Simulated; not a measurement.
# The series with 36 electrons, Kr to Lv⁸⁰⁺

What does a rising nuclear charge do to the levels of a fixed set of electrons? The series is run ion by ion, all in [Kr].

The numbers are computed with a radial shooting solver on a logarithmic mesh, Libxc functionals (Dirac Kohn-Sham, BLYP, spin-unpolarised, spherical densities, point nucleus), except any that are marked as measured or tabulated.

## Step 1: What is computed

- electrons: 36
- ions: Kr, Ru⁸⁺, Te¹⁶⁺, Nd²⁴⁺, Er³²⁺, Os⁴⁰⁺, Po⁴⁸⁺, U⁵⁶⁺, Fm⁶⁴⁺, Hs⁷²⁺, Lv⁸⁰⁺
- configuration: [Kr]

The outer shells:

[Kr]
```
[Ar] core
3d [↑↓][↑↓][↑↓][↑↓][↑↓]
4s [↑↓]
4p [↑↓][↑↓][↑↓]
```

## Step 2: Kr

The run's settings:

```text
Z 36
configuration [Kr]
relativity Dirac
functional b88,lyp
spin unpolarised
j_filling energy
nucleus point
c 137.035999084
```

Run with:

```sh
> python run_ks.py task.json out
```

This one command runs every case of the session in turn.

## Step 3: Ru⁸⁺

Changes since step 2:

```diff
@@ -1,3 +1,3 @@
-Z 36
-configuration [Kr]
+Z 44
+configuration [Kr] 5s0 4d0 5p0
 relativity Dirac
```

## Step 4: Te¹⁶⁺

Changes since step 3:

```diff
@@ -1,2 +1,2 @@
-Z 44
+Z 52
 configuration [Kr] 5s0 4d0 5p0
```

## Step 5: Nd²⁴⁺

Changes since step 4:

```diff
@@ -1,2 +1,2 @@
-Z 52
+Z 60
 configuration [Kr] 5s0 4d0 5p0
```

## Step 6: Er³²⁺

Changes since step 5:

```diff
@@ -1,2 +1,2 @@
-Z 60
+Z 68
 configuration [Kr] 5s0 4d0 5p0
```

## Step 7: Os⁴⁰⁺

Changes since step 6:

```diff
@@ -1,2 +1,2 @@
-Z 68
+Z 76
 configuration [Kr] 5s0 4d0 5p0
```

## Step 8: Po⁴⁸⁺

Changes since step 7:

```diff
@@ -1,2 +1,2 @@
-Z 76
+Z 84
 configuration [Kr] 5s0 4d0 5p0
```

## Step 9: U⁵⁶⁺

Changes since step 8:

```diff
@@ -1,2 +1,2 @@
-Z 84
+Z 92
 configuration [Kr] 5s0 4d0 5p0
```

## Step 10: Fm⁶⁴⁺

Changes since step 9:

```diff
@@ -1,2 +1,2 @@
-Z 92
+Z 100
 configuration [Kr] 5s0 4d0 5p0
```

## Step 11: Hs⁷²⁺

Changes since step 10:

```diff
@@ -1,2 +1,2 @@
-Z 100
+Z 108
 configuration [Kr] 5s0 4d0 5p0
```

## Step 12: Lv⁸⁰⁺

Changes since step 11:

```diff
@@ -1,2 +1,2 @@
-Z 108
+Z 116
 configuration [Kr] 5s0 4d0 5p0
```

**Question.** What will these runs give? Wanted: for each run, ion; E; ε(3d3/2); ε(3d5/2); ε(4s1/2); ε(4p1/2); ε(4p3/2); <r>(4p3/2).

As calculated:

```tsv
ion	E (hartree)	ε(3d3/2) (eV)	ε(3d5/2) (eV)	ε(4s1/2) (eV)	ε(4p1/2) (eV)	ε(4p3/2) (eV)	<r>(4p3/2) (bohr)
Kr	-2790.92818	-82.037	-80.734	-22.928	-9.528	-8.884	1.969
Ru⁸⁺	-4515.97020	-411.22	-406.85	-201.38	-171.78	-167.64	1.039
Te¹⁶⁺	-6702.99483	-950.28	-939.29	-506.08	-459.80	-447.18	0.7412
Nd²⁴⁺	-9372.6197	-1691.0	-1667.8	-934.25	-870.46	-840.99	0.5804
Er³²⁺	-12553.7677	-2633.7	-2590.1	-1490.7	-1408.2	-1348.8	0.4777
Os⁴⁰⁺	-16285.4513	-3780.4	-3705.2	-2183.4	-2080.7	-1971.7	0.4057
Po⁴⁸⁺	-20620.7306	-5134.8	-5012.9	-3024.1	-2899.1	-2711.7	0.3522
U⁵⁶⁺	-25633.6991	-6701.0	-6513.1	-4029.0	-3879.1	-3571.0	0.3107
Fm⁶⁴⁺	-31432.4099	-8483.8	-8205.5	-5221.8	-5043.1	-4552.4	0.2775
Hs⁷²⁺	-38185.2430	-10488.3	-10089.6	-6638.4	-6425.5	-5659.0	0.2503
Lv⁸⁰⁺	-46183.2760	-12718.9	-12163.3	-8339.1	-8083.2	-6893.6	0.2276
```

In words: From Kr to Lv⁸⁰⁺ the 4p3/2 level deepens by a factor 776 and shrinks by a factor 8.65. The order of these tabulated levels, which need not hold every outer shell, does not change along the series. The configuration is held, so it need not be the ground state of every ion.

Timing: 11 timed runs behind this needed 0.09 to 3.7 s of wall time each (median 0.1 s), on one thread of AMD EPYC 7R43. The hosts were shared with other jobs.
